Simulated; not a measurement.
# RbHg: what a guessed cell relaxes into, part 3 of 3

Aim: relax a trial structure of RbHg and see where it ends.

DFT PBE, scalar-relativistic, plane waves, PAW.

## 4. Final relaxation

The end of the coarse run is made exact in the group found at a tolerance of 0.06 Å and reduced to its primitive cell.

input.yaml reads:

```yaml
crystal:
  lattice:
    - [0.0, 3.7374477823, 3.7374477823]
    - [3.7374477823, 0.0, 3.7374477823]
    - [3.7374477823, 3.7374477823, 0.0]
  atoms:
    - { symbol: Rb, position: [0.5, 0.5, 0.5] }
    - { symbol: Hg, position: [0.0, 0.0, 0.0] }
basis:
  ecutwfc: 420
kpoints:
  mp_grid: { grid: [14, 14, 14] }
hamiltonian:
  xc: pbe
scf:
  occupations: { method: gaussian, width: 0.1 }
output:
  forces: true
  stress: true
  eigenvalues: true
relax:
  adjacent_minimum: "off"
  f_tol: 0.01
  max_steps: 80
  cell: { stress_tol: 0.05 }
```

Started as:

```console
dft run input.yaml --threads 1 --pin off --max-ram 2560MiB --backend cpu --events-out ev --progress --plain --runs-dir out
```

The log of the run, cut to the lines that bear on the results:

```text
Warning: RAYON_NUM_THREADS=1 ignored (pool sized by the plan → 1); use --threads N
[...]
Pseudopotentials: kind: paw
Pseudopotential: Rb, paw, valence charge 9, recommended cutoff 420 eV (normal), Rb.paw
Pseudopotential: Hg, paw, valence charge 20, recommended cutoff 420 eV (normal), Hg.paw
Functional definition: PBE
[...]
Crystal: 2 atoms, lattice volume = 104.413 Å³
[...]
--- Relaxed structure (1 steps of the walk, 1 accepted, 1 SCFs on fresh bases) ---
  F+E_penalty+E_count = -17081.05721407 eV   max|allowed force component| = 8.441e-29 eV/Å   (the final SCF, on the basis selected at the relaxed cell)
  cell:  # Å, volume = 104.4132 Å³
    - [0.0, 3.7374477823, 3.7374477823]
    - [3.7374477823, 0.0, 3.7374477823]
    - [3.7374477823, 3.7374477823, 0.0]
  atoms:
    - { symbol: Rb, position: [0.5000000000000001, 0.5000000000000001, 0.5000000000000001] }
    - { symbol: Hg, position: [0.0, 0.0, 0.0] }
```

It took 44 s on 1 thread of Arm Neoverse N1, shared host; peak memory 0.47 GiB.

Relaxation path:

```csv
step,E - E(step 1) (eV/cell),largest force component (eV/Å),pressure (GPa),volume (Å³)
1,0.0000,0.0000,0.03,104.41
2,0.0000,0.0000,0.03,104.41
```

Step 1 is the start. Step 2 repeats the geometry before it on a plane-wave basis chosen anew for that cell, so its energy need not be comparable with the rows above.

Lengths and angles in the start's conventional setting:

|  | before | after | change |
| --- | --- | --- | --- |
| a (Å) | 7.475 | 7.475 | 0.0 % |
| b (Å) | 7.475 | 7.475 | 0.0 % |
| c (Å) | 7.475 | 7.475 | 0.0 % |
| volume (Å³/atom) | 52.21 | 52.21 | 0.0 % |
| shortest distance (Å) | 3.737 | 3.737 | 0.0 % |
| space group (0.01 Å) | Fm-3m | Fm-3m | same |

The run keeps the 48 symmetry operations of the start, so it could not have lowered the symmetry.

## 5. A run with other settings

input.yaml reads:

```yaml
crystal:
  lattice:
    - [0.0, 3.7374477823, 3.7374477823]
    - [3.7374477823, 0.0, 3.7374477823]
    - [3.7374477823, 3.7374477823, 0.0]
  atoms:
    - { symbol: Rb, position: [0.5, 0.5, 0.5] }
    - { symbol: Hg, position: [0.0, 0.0, 0.0] }
basis:
  ecutwfc: 420
kpoints:
  mp_grid: { grid: [14, 14, 14], kspacing: 0.3 }
hamiltonian:
  xc: pbe
scf:
  occupations: { method: gaussian, width: 0.1 }
  max_iter: 75
output:
  forces: true
  eigenvalues: true
  stress: true
```

Started as:

```console
dft run input.yaml --threads 1 --pin off --max-ram 2560MiB --backend cpu --events-out ev --progress --plain --runs-dir out
```

The log of the run:

```text
Error: invalid value for `kpoints.mp_grid.kspacing`: mutually exclusive with `grid` — set one or the other
```

Wall time 0.1 s (1 thread of Arm Neoverse N1, shared host); peak memory 0.072 GiB.

## 6. Reading the log

The run ended at the input check. Its message: «invalid value for `kpoints.mp_grid.kspacing`: mutually exclusive with `grid` — set one or the other»

The suspect setting: kpoints.mp_grid.kspacing is 0.3. The mesh can't be built from what was typed.

What to do: delete kpoints.mp_grid.kspacing.

## 7. Summary of results

What follows sums up all 3 parts. Changes of volume or cell count from the first structure of part 1.

| quantity | value |
| --- | --- |
| symmetry at the end (tolerance 0.05 Å) | space group Fm-3m (No. 225) |
| conventional cell | a = 7.475 Å, b = 7.475 Å, c = 7.475 Å, α = 90.00°, β = 90.00°, γ = 90.00° |
| volume | 52.21 Å³/atom |
| energy over the elements | -0.13 eV/atom |
| gap on the mesh | none (metal) |

What this shows: The space group Fm-3m (No. 225) is kept, and the volume per atom grows by 50.6 % from the first guess. A negative formation energy is needed for stability but isn't enough; other structures and compounds were not set against it here. No finished test with a distortion of lower symmetry is shown, so the end may be a saddle point. Spin-orbit coupling is left out for Hg.
